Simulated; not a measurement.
# Sr: energies, forces and stress near the listed structure

How do energy, forces, pressure and gap of Sr change under distortions along a subgroup's directions, swapped elements, distortions that keep the symmetry, other functionals? Each case is one self-consistent run.

Method: DFT PBE, scalar-relativistic, plane waves, PAW.

## (1) The structure to begin with

Symmetry: Fm-3m, No. 225, cubic system. The conventional cell has a = 6.085 Å, b = 6.085 Å, c = 6.085 Å, α = 90.00°, β = 90.00°, γ = 90.00°. Sr (site symmetry m-3m) has 12 Sr at 4.30 Å as nearest neighbours.

Structure file:

```
CELL_PARAMETERS angstrom
0.00000 3.04235 3.04235
3.04235 0.00000 3.04235
3.04235 3.04235 0.00000
ATOMIC_POSITIONS crystal
Sr 0.00000 0.00000 0.00000
```

The structure comes from the Crystallography Open Database.

## (2) Strain and moves within the space group

Against the listed cell: strain xx, yy, zz, yz, xz, xy = +0.4, +0.4, +0.4, +0.0, +0.0, +0.0 %.

Input file input.yaml:

```yaml
crystal:
  lattice:
    - [0.0, 3.055492952, 3.055492952]
    - [3.055492952, 0.0, 3.055492952]
    - [3.055492952, 3.055492952, 0.0]
  atoms:
    - { symbol: Sr, position: [0.0, 0.0, 0.0] }
basis:
  ecutwfc: 420
kpoints:
  mp_grid: { grid: [12, 12, 12] }
hamiltonian:
  xc: pbe
scf:
  occupations: { method: gaussian, width: 0.1 }
output:
  forces: true
  stress: true
  eigenvalues: true
```

The program printed, cut to the lines that bear on the results:

```text
Warning: RAYON_NUM_THREADS=1 ignored (pool sized by the plan → 1); use --threads N
[...]
Pseudopotentials: kind: paw
Pseudopotential: Sr, paw, valence charge 10, recommended cutoff 420 eV (normal), Sr.paw
Functional definition: PBE
[...]
Crystal: 1 atoms, lattice volume = 57.052 Å³
Basis set: ecut = 420 eV, 1139 PW (Γ), exchange–correlation on 60×60×60 points (8 copies of the dense FFT grid, shifted against one another)
Bands: 9, of which v1, the nominal top of the filled ones, is band 5 counted from 1 (4 counted from 0)
Symmetry: 48 space group operations
Space group: Fm-3m (ITA 225), of the structure as read, at distance tolerance 3.8e-5 Å
k-points: 72 of 1728
[...]
SCF iter   1: F=—  HF=-3544.219745 eV  |F-HF|=—  |Δ(HF+E_count)|=         —  Δρ=8.53e-4  dr2=6.09e-4  ethr=1.77e-3  ⟨swp⟩=6.7  Hψ=5633  notcnv=0
[...]
SCF iter   6: F=-3544.220318 eV  HF=-3544.220318 eV  |F-HF|=5.42e-9  |Δ(HF+E_count)|=   5.67e-8  Δρ=5.56e-6  dr2=9.81e-9  ethr=1.00e-9  ⟨swp⟩=6.5  Hψ=3592  notcnv=0
[...]
SCF converged after 6 iterations
Free energy (F): -3544.220318 eV
[...]
E sigma→0 (E₀):  -3544.216043 eV
Entropy (-TS):   -0.008550 eV (-8.550 meV/atom)
Fermi energy:    4.813124 eV
[...]
--- Forces (eV/Å), atoms counted from 1 ---
  atom   1  Sr    -0.00000000    -0.00000000     0.00000000
[...]
--- Stress (GPa, compression-positive) ---
       -0.445195      -0.000000       0.000000
        0.000000      -0.445195      -0.000000
       -0.000000       0.000000      -0.445195
  P = ⅓ Tr σ = -0.4452 GPa (-4.452 kbar)
--- Band table (eV; the first three rows and the last of 72) ---
  k-point 0: bands = ["-31.8400", "-13.7351", "-13.7351", "-13.7351", "1.2322", "7.1318", "7.1318", "7.1318", "8.5422"]
[...]
```

It took 3.4 s on 1 thread of an x86-64 CPU, shared host; peak memory 0.34 GiB.

## (3) One element swapped: Sr → Mg, probe on a coarse mesh

What differs from the listed cell: Mg takes all sites of Sr, and lengths are scaled by 0.834 as a first guess of the size; strain xx, yy, zz, yz, xz, xy = +1.7, +1.7, +1.7, +0.0, +0.0, +0.0 %.

Input file input.yaml:

```yaml
crystal:
  lattice:
    - [0.0, 2.5794455887, 2.5794455887]
    - [2.5794455887, 0.0, 2.5794455887]
    - [2.5794455887, 2.5794455887, 0.0]
  atoms:
    - { symbol: Mg, position: [0.0, 0.0, 0.0] }
basis:
  ecutwfc: 420
kpoints:
  mp_grid: { grid: [6, 6, 6] }
hamiltonian:
  xc: pbe
scf:
  occupations: { method: gaussian, width: 0.1 }
output:
  forces: true
  stress: true
  eigenvalues: true
```

The program printed, cut to the lines that bear on the results:

```text
[...]
SCF converged after 6 iterations
Free energy (F): -1923.425029 eV
[...]
E sigma→0 (E₀):  -1923.420813 eV
Entropy (-TS):   -0.008432 eV (-8.432 meV/atom)
Fermi energy:    2.939732 eV
[...]
--- Forces (eV/Å), atoms counted from 1 ---
  atom   1  Mg     0.00000000     0.00000000    -0.00000000
[...]
--- Stress (GPa, compression-positive) ---
       -5.304693      -0.000000      -0.000000
        0.000000      -5.304693      -0.000000
       -0.000000       0.000000      -5.304693
  P = ⅓ Tr σ = -5.3047 GPa (-53.047 kbar)
--- Band table (eV; the first three rows and the last of 16) ---
  k-point 0: bands = ["-73.6605", "-40.4140", "-40.4140", "-40.4140", "-2.5036", "12.9570", "12.9570", "12.9570", "13.1254"]
[...]
```

Wall time 0.95 s (1 thread of an x86-64 CPU, shared host); peak memory 0.31 GiB.

## (4) One element swapped: Sr → Mg

Edit input.yaml of step 3 so:

```diff
@@ -10,3 +10,3 @@
 kpoints:
-  mp_grid: { grid: [6, 6, 6] }
+  mp_grid: { grid: [14, 14, 14] }
 hamiltonian:
```

The program printed, cut to the lines that bear on the results:

```text
Warning: RAYON_NUM_THREADS=1 ignored (pool sized by the plan → 1); use --threads N
[...]
[... 1 set-up line as earlier in the session ...]
Pseudopotential: Mg, paw, valence charge 10, recommended cutoff 420 eV (normal), Mg.paw
[... 1 set-up line as earlier in the session ...]
[...]
Crystal: 1 atoms, lattice volume = 34.325 Å³
Basis set: ecut = 420 eV, 645 PW (Γ), exchange–correlation on 50×50×50 points (8 copies of the dense FFT grid, shifted against one another)
Bands: 9, of which v1, the nominal top of the filled ones, is band 5 counted from 1 (4 counted from 0)
[... 1 set-up line as earlier in the session ...]
Space group: Fm-3m (ITA 225), of the structure as read, at distance tolerance 3.2e-5 Å
k-points: 104 of 2744
[...]
SCF iter   1: F=—  HF=-1923.495797 eV  |F-HF|=—  |Δ(HF+E_count)|=         —  Δρ=5.11e-4  dr2=6.87e-5  ethr=1.77e-3  ⟨swp⟩=5.5  Hψ=6516  notcnv=0
[...]
SCF iter   6: F=-1923.495776 eV  HF=-1923.495776 eV  |F-HF|=3.64e-12  |Δ(HF+E_count)|=  7.05e-12  Δρ=1.13e-7  dr2=1.70e-12  ethr=1.00e-12  ⟨swp⟩=1.0  Hψ=2708  notcnv=0
[...]
SCF converged after 6 iterations
Free energy (F): -1923.495776 eV
[...]
E sigma→0 (E₀):  -1923.495067 eV
Entropy (-TS):   -0.001418 eV (-1.418 meV/atom)
Fermi energy:    2.889436 eV
[...]
--- Forces (eV/Å), atoms counted from 1 ---
  atom   1  Mg     0.00000000     0.00000000     0.00000000
[...]
--- Stress (GPa, compression-positive) ---
       -6.066597      -0.000000       0.000000
        0.000000      -6.066597       0.000000
       -0.000000       0.000000      -6.066597
  P = ⅓ Tr σ = -6.0666 GPa (-60.666 kbar)
--- Band table (eV; the first three rows and the last of 104) ---
  k-point 0: bands = ["-73.7174", "-40.4702", "-40.4702", "-40.4702", "-2.5088", "12.9528", "12.9528", "12.9528", "13.1167"]
[...]
```

Wall time 1.6 s (1 thread of an x86-64 CPU, shared host); peak memory 0.35 GiB.

## (5) A distortion of lower symmetry

What differs from the listed cell: strain xx, yy, zz, yz, xz, xy = -1.5, +3.1, +6.0, -3.4, +0.0, +0.0 %.

Input file input.yaml:

```yaml
crystal:
  lattice:
    - [0.0, 3.033953114, 3.1223333815]
    - [2.9980838075, -0.1024967715, 3.224830153]
    - [2.9980838075, 3.1364498855, -0.1024967715]
  atoms:
    - { symbol: Sr, position: [0.0, 0.0, 0.0] }
basis:
  ecutwfc: 420
kpoints:
  mp_grid: { grid: [10, 10, 10] }
hamiltonian:
  xc: pbe
scf:
  occupations: { method: gaussian, width: 0.1 }
output:
  forces: true
  stress: true
  eigenvalues: true
  populations: true
```

The program printed, cut to the lines that bear on the results:

```text
Warning: RAYON_NUM_THREADS=1 ignored (pool sized by the plan → 1); use --threads N
[...]
[... 3 set-up lines as earlier in the session ...]
[...]
Crystal: 1 atoms, lattice volume = 60.585 Å³
Basis set: ecut = 420 eV, 1201 PW (Γ), exchange–correlation on 60×60×60 points (8 copies of the dense FFT grid, shifted against one another)
Bands: 9, of which v1, the nominal top of the filled ones, is band 5 counted from 1 (4 counted from 0)
Symmetry: 4 space group operations
Space group: C2/m (ITA 12), of the structure as read, at distance tolerance 3.9e-5 Å
k-points: 282 of 1000
[...]
SCF iter   1: F=—  HF=-3544.198544 eV  |F-HF|=—  |Δ(HF+E_count)|=         —  Δρ=8.28e-4  dr2=7.62e-4  ethr=1.77e-3  ⟨swp⟩=6.9  Hψ=22554  notcnv=0
[...]
SCF iter   6: F=-3544.199100 eV  HF=-3544.199100 eV  |F-HF|=2.45e-9  |Δ(HF+E_count)|=   1.22e-8  Δρ=2.36e-6  dr2=8.48e-9  ethr=1.00e-9  ⟨swp⟩=6.9  Hψ=14041  notcnv=0
[...]
SCF converged after 6 iterations
Free energy (F): -3544.199100 eV
[...]
E sigma→0 (E₀):  -3544.195641 eV
Entropy (-TS):   -0.006917 eV (-6.917 meV/atom)
Fermi energy:    4.423386 eV
[...]
--- Forces (eV/Å), atoms counted from 1 ---
  atom   1  Sr     0.00000000    -0.00000000     0.00000000
[...]
--- Stress (GPa, compression-positive) ---
       -0.889633      -0.000000       0.000000
       -0.000000      -0.900987       0.370782
        0.000000       0.370782      -1.130084
  P = ⅓ Tr σ = -0.9736 GPa (-9.736 kbar)
--- Band table (eV; the first three rows and the last of 282) ---
  k-point 0: bands = ["-32.3616", "-14.2644", "-14.2622", "-14.2610", "0.9344", "6.3613", "6.8153", "6.8369", "7.7594"]
[...]
--- Löwdin populations: 1 site ---
  site symbol       q [e]
     0     Sr      9.5510
  spilling = 0.044903 (of n_electrons = 10.000000)
```

Wall time 7.8 s (1 thread of an x86-64 CPU, shared host); peak memory 0.48 GiB.

Per atom:

| atom | Löwdin electrons |
| --- | --- |
| Sr1 | 9.55 |

The Löwdin counts miss 0.45 of the 10 electrons, which the atomic orbitals do not span, so they are no charges.

## (6) Strain and moves within the space group

What differs from the listed cell: strain xx, yy, zz, yz, xz, xy = +1.9, +1.9, +1.9, +0.0, +0.0, +0.0 %.

Input file input.yaml:

```yaml
crystal:
  lattice:
    - [0.0, 3.0993332155, 3.0993332155]
    - [3.0993332155, 0.0, 3.0993332155]
    - [3.0993332155, 3.0993332155, 0.0]
  atoms:
    - { symbol: Sr, position: [0.0, 0.0, 0.0] }
basis:
  ecutwfc: 420
kpoints:
  mp_grid: { grid: [12, 12, 12] }
hamiltonian:
  xc: pbe
scf:
  occupations: { method: gaussian, width: 0.1 }
output:
  forces: true
  stress: true
  eigenvalues: true
  populations: true
```

The program printed, cut to the lines that bear on the results:

```text
Warning: RAYON_NUM_THREADS=1 ignored (pool sized by the plan → 1); use --threads N
[...]
[... 3 set-up lines as earlier in the session ...]
[...]
Crystal: 1 atoms, lattice volume = 59.544 Å³
Basis set: ecut = 420 eV, 1211 PW (Γ), exchange–correlation on 60×60×60 points (8 copies of the dense FFT grid, shifted against one another)
Bands: 9, of which v1, the nominal top of the filled ones, is band 5 counted from 1 (4 counted from 0)
[... 1 set-up line as earlier in the session ...]
Space group: Fm-3m (ITA 225), of the structure as read, at distance tolerance 3.9e-5 Å
k-points: 72 of 1728
[...]
SCF iter   1: F=—  HF=-3544.209626 eV  |F-HF|=—  |Δ(HF+E_count)|=         —  Δρ=7.07e-4  dr2=3.87e-4  ethr=1.77e-3  ⟨swp⟩=6.8  Hψ=5672  notcnv=0
[...]
SCF iter   6: F=-3544.210220 eV  HF=-3544.210220 eV  |F-HF|=1.35e-9  |Δ(HF+E_count)|=   1.33e-8  Δρ=3.28e-6  dr2=2.93e-9  ethr=7.58e-10  ⟨swp⟩=4.2  Hψ=3502  notcnv=0
[...]
SCF converged after 6 iterations
Free energy (F): -3544.210220 eV
[...]
E sigma→0 (E₀):  -3544.205637 eV
Entropy (-TS):   -0.009166 eV (-9.166 meV/atom)
Fermi energy:    4.526348 eV
[...]
--- Forces (eV/Å), atoms counted from 1 ---
  atom   1  Sr    -0.00000000    -0.00000000     0.00000000
[...]
--- Stress (GPa, compression-positive) ---
       -0.841278       0.000000      -0.000000
        0.000000      -0.841278      -0.000000
       -0.000000       0.000000      -0.841278
  P = ⅓ Tr σ = -0.8413 GPa (-8.413 kbar)
--- Band table (eV; the first three rows and the last of 72) ---
  k-point 0: bands = ["-32.2071", "-14.1073", "-14.1073", "-14.1073", "1.0179", "6.8033", "6.8033", "6.8033", "8.1493"]
[...]
--- Löwdin populations: 1 site ---
  site symbol       q [e]
     0     Sr      9.5555
  spilling = 0.044452 (of n_electrons = 10.000000)
```

Wall time 1.4 s (1 thread of an x86-64 CPU, shared host); peak memory 0.38 GiB.

Site by site:

| atom | Löwdin electrons |
| --- | --- |
| Sr1 | 9.56 |

The Löwdin counts miss 0.44 of the 10 electrons, which the atomic orbitals do not span, so they are no charges.

## (7) Functional and cell changed: PBEsol

The change: strain xx, yy, zz, yz, xz, xy = +4.3, +4.3, +4.3, +0.0, +0.0, +0.0 %.

Input file input.yaml:

```yaml
crystal:
  lattice:
    - [0.0, 3.173718673, 3.173718673]
    - [3.173718673, 0.0, 3.173718673]
    - [3.173718673, 3.173718673, 0.0]
  atoms:
    - { symbol: Sr, position: [0.0, 0.0, 0.0] }
basis:
  ecutwfc: 420
kpoints:
  mp_grid: { grid: [12, 12, 12] }
hamiltonian:
  xc: pbesol
scf:
  occupations: { method: gaussian, width: 0.1 }
output:
  forces: true
  stress: true
  eigenvalues: true
```

The program printed, cut to the lines that bear on the results:

```text
Warning: RAYON_NUM_THREADS=1 ignored (pool sized by the plan → 1); use --threads N
[...]
[... 2 set-up lines as earlier in the session ...]
Functional definition: PBEsol
[...]
Crystal: 1 atoms, lattice volume = 63.935 Å³
Basis set: ecut = 420 eV, 1243 PW (Γ), exchange–correlation on 64×64×64 points (8 copies of the dense FFT grid, shifted against one another)
Bands: 9, of which v1, the nominal top of the filled ones, is band 5 counted from 1 (4 counted from 0)
[... 1 set-up line as earlier in the session ...]
Space group: Fm-3m (ITA 225), of the structure as read, at distance tolerance 4.0e-5 Å
k-points: 72 of 1728
[...]
SCF iter   1: F=—  HF=-3492.136236 eV  |F-HF|=—  |Δ(HF+E_count)|=         —  Δρ=1.03e-3  dr2=2.64e-4  ethr=1.77e-3  ⟨swp⟩=7.0  Hψ=5691  notcnv=0
[...]
SCF iter   6: F=-3492.136821 eV  HF=-3492.136821 eV  |F-HF|=1.71e-10  |Δ(HF+E_count)|=   2.23e-9  Δρ=3.44e-6  dr2=2.75e-9  ethr=2.56e-10  ⟨swp⟩=4.0  Hψ=3517  notcnv=0
[...]
SCF converged after 6 iterations
Free energy (F): -3492.136821 eV
[...]
E sigma→0 (E₀):  -3492.132224 eV
Entropy (-TS):   -0.009195 eV (-9.195 meV/atom)
Fermi energy:    3.998684 eV
[...]
--- Forces (eV/Å), atoms counted from 1 ---
  atom   1  Sr     0.00000000     0.00000000     0.00000000
[...]
--- Stress (GPa, compression-positive) ---
       -1.810064      -0.000000       0.000000
       -0.000000      -1.810064       0.000000
       -0.000000      -0.000000      -1.810064
  P = ⅓ Tr σ = -1.8101 GPa (-18.101 kbar)
--- Band table (eV; the first three rows and the last of 72) ---
  k-point 0: bands = ["-32.8128", "-14.7294", "-14.7294", "-14.7294", "0.5978", "6.1918", "6.1918", "6.1918", "7.4404"]
[...]
```

It took 1.3 s on 1 thread of an x86-64 CPU, shared host; peak memory 0.38 GiB.

## (8) Strain and moves within a subgroup

Against the listed cell: strain xx, yy, zz, yz, xz, xy = -2.2, -6.4, -2.5, +4.0, +1.1, +1.2 %.

Input file input.yaml:

```yaml
crystal:
  lattice:
    - [0.0695785445, 2.9681470835, 3.0873463565]
    - [3.0078193275, 0.157411189, 2.999513712]
    - [3.009675161, 2.8821702725, 0.1555553555]
  atoms:
    - { symbol: Sr, position: [0.0, 0.0, 0.0] }
basis:
  ecutwfc: 420
kpoints:
  mp_grid: { grid: [10, 12, 12] }
hamiltonian:
  xc: pbe
scf:
  occupations: { method: gaussian, width: 0.1 }
output:
  forces: true
  stress: true
  eigenvalues: true
```

The program printed, cut to the lines that bear on the results:

```text
Warning: RAYON_NUM_THREADS=1 ignored (pool sized by the plan → 1); use --threads N
[...]
[... 3 set-up lines as earlier in the session ...]
[...]
Crystal: 1 atoms, lattice volume = 50.108 Å³
Basis set: ecut = 420 eV, 971 PW (Γ), exchange–correlation on 60×60×60 points (8 copies of the dense FFT grid, shifted against one another)
Bands: 9, of which v1, the nominal top of the filled ones, is band 5 counted from 1 (4 counted from 0)
Symmetry: 2 space group operations
Space group: P-1 (ITA 2), of the structure as read, at distance tolerance 3.7e-5 Å
k-points: 724 of 1440
[...]
SCF iter   1: F=—  HF=-3544.188757 eV  |F-HF|=—  |Δ(HF+E_count)|=         —  Δρ=1.40e-3  dr2=2.00e-3  ethr=1.77e-3  ⟨swp⟩=6.5  Hψ=57877  notcnv=0
[...]
SCF iter   6: F=-3544.189226 eV  HF=-3544.189226 eV  |F-HF|=5.81e-9  |Δ(HF+E_count)|=   9.11e-8  Δρ=9.29e-6  dr2=1.62e-8  ethr=1.00e-9  ⟨swp⟩=6.5  Hψ=35600  notcnv=0
[...]
SCF converged after 6 iterations
Free energy (F): -3544.189226 eV
[...]
E sigma→0 (E₀):  -3544.186699 eV
Entropy (-TS):   -0.005054 eV (-5.054 meV/atom)
Fermi energy:    5.724794 eV
[...]
--- Forces (eV/Å), atoms counted from 1 ---
  atom   1  Sr     0.00000000     0.00000000     0.00000000
[...]
--- Stress (GPa, compression-positive) ---
        1.123681      -0.345364      -0.260816
       -0.345364       1.453951      -1.265230
       -0.260816      -1.265230       1.316833
  P = ⅓ Tr σ = 1.2982 GPa (12.982 kbar)
--- Band table (eV; the first three rows and the last of 724) ---
  k-point 0: bands = ["-30.6865", "-12.5584", "-12.5554", "-12.5430", "1.9602", "7.7914", "8.0854", "8.6355", "9.6709"]
[...]
```

It took 8.8 s on 1 thread of an x86-64 CPU, shared host; peak memory 0.65 GiB.

## (9) One element swapped: Sr → Ba, probe on a coarse mesh

Against the listed cell: Ba takes all sites of Sr, and lengths are scaled by 1.062 as a first guess of the size; strain xx, yy, zz, yz, xz, xy = -2.2, -2.2, -2.2, +0.0, +0.0, +0.0 %.

Input file input.yaml:

```yaml
crystal:
  lattice:
    - [0.0, 3.1572937274, 3.1572937274]
    - [3.1572937274, 0.0, 3.1572937274]
    - [3.1572937274, 3.1572937274, 0.0]
  atoms:
    - { symbol: Ba, position: [0.0, 0.0, 0.0] }
basis:
  ecutwfc: 420
kpoints:
  mp_grid: { grid: [6, 6, 6] }
hamiltonian:
  xc: pbe
scf:
  occupations: { method: gaussian, width: 0.1 }
output:
  forces: true
  stress: true
  eigenvalues: true
```

The program printed, cut to the lines that bear on the results:

```text
[...]
SCF converged after 6 iterations
Free energy (F): -5949.511044 eV
[...]
E sigma→0 (E₀):  -5949.501425 eV
Entropy (-TS):   -0.019238 eV (-19.238 meV/atom)
Fermi energy:    5.965689 eV
[...]
--- Forces (eV/Å), atoms counted from 1 ---
  atom   1  Ba     0.00000000     0.00000000    -0.00000000
[...]
--- Stress (GPa, compression-positive) ---
        0.031019      -0.000000       0.000000
       -0.000000       0.031019       0.000000
       -0.000000       0.000000       0.031019
  P = ⅓ Tr σ = 0.0310 GPa (0.310 kbar)
--- Band table (eV; the first three rows and the last of 16) ---
  k-point 0: bands = ["-22.9912", "-7.9487", "-7.9487", "-7.9487", "3.0991", "7.6616", "7.6616", "7.6616", "9.2297"]
[...]
```

It took 0.55 s on 1 thread of an x86-64 CPU, shared host; peak memory 0.35 GiB.

## (10) One element swapped: Sr → Ba

Edit input.yaml of step 9 so:

```diff
@@ -10,3 +10,3 @@
 kpoints:
-  mp_grid: { grid: [6, 6, 6] }
+  mp_grid: { grid: [12, 12, 12] }
 hamiltonian:
```

The program printed, cut to the lines that bear on the results:

```text
Warning: RAYON_NUM_THREADS=1 ignored (pool sized by the plan → 1); use --threads N
[...]
[... 1 set-up line as earlier in the session ...]
Pseudopotential: Ba, paw, valence charge 10, recommended cutoff 420 eV (normal), Ba.paw
[... 1 set-up line as earlier in the session ...]
[...]
Crystal: 1 atoms, lattice volume = 62.947 Å³
Basis set: ecut = 420 eV, 1243 PW (Γ), exchange–correlation on 60×60×60 points (8 copies of the dense FFT grid, shifted against one another)
Bands: 9, of which v1, the nominal top of the filled ones, is band 5 counted from 1 (4 counted from 0)
[... 2 set-up lines as earlier in the session ...]
k-points: 72 of 1728
[...]
SCF iter   1: F=—  HF=-5949.526891 eV  |F-HF|=—  |Δ(HF+E_count)|=         —  Δρ=1.10e-3  dr2=1.16e-3  ethr=1.77e-3  ⟨swp⟩=7.3  Hψ=6262  notcnv=0
[...]
SCF iter   6: F=-5949.526895 eV  HF=-5949.526895 eV  |F-HF|=7.55e-10  |Δ(HF+E_count)|=   3.82e-8  Δρ=1.18e-6  dr2=1.26e-9  ethr=4.29e-10  ⟨swp⟩=3.3  Hψ=2812  notcnv=0
[...]
SCF converged after 6 iterations
Free energy (F): -5949.526895 eV
[...]
E sigma→0 (E₀):  -5949.523099 eV
Entropy (-TS):   -0.007592 eV (-7.592 meV/atom)
Fermi energy:    5.896371 eV
[...]
--- Forces (eV/Å), atoms counted from 1 ---
  atom   1  Ba     0.00000000    -0.00000000    -0.00000000
[...]
--- Stress (GPa, compression-positive) ---
        0.148336      -0.000000       0.000000
       -0.000000       0.148336       0.000000
       -0.000000       0.000000       0.148336
  P = ⅓ Tr σ = 0.1483 GPa (1.483 kbar)
--- Band table (eV; the first three rows and the last of 72) ---
  k-point 0: bands = ["-23.0050", "-7.9611", "-7.9611", "-7.9611", "3.0969", "7.6557", "7.6557", "7.6557", "9.2223"]
[...]
```

Wall time 1.5 s (1 thread of an x86-64 CPU, shared host); peak memory 0.39 GiB.

## (11) Results

```
step                                     case  energy (meV/atom)  pressure (GPa)  largest force (eV/Å)  gap on the mesh (eV)
   2  strain and moves within the space group               +0.0            -0.4                  0.00                  0.00
   4             one element swapped: Sr → Mg                n/a            -6.1                  0.00                  0.00
   5           a distortion of lower symmetry             +20.4*            -1.0                  0.00                  0.00
   6  strain and moves within the space group              +10.4            -0.8                  0.00                  0.00
   7      functional and cell changed: PBEsol                n/a            -1.8                  0.00                  0.00
   8       strain and moves within a subgroup             +29.3*             1.3                  0.00                  0.00
  10             one element swapped: Sr → Ba                n/a             0.1                  0.00                  0.00
```

Energies are counted from step 2, with the smearing taken to zero; a star marks another k mesh, which blurs the difference by a few meV. Other atoms or functionals have another zero of energy (n/a). A gap of 0.00 means a metal on the mesh.

**Reading.** The distorted cells of the listed formula and level are metallic on the mesh. After the swap in step 4 the pressure is -6.1 GPa, so the guessed size was too large. These runs have no spin-orbit coupling; with Ba it would split and shift bands.
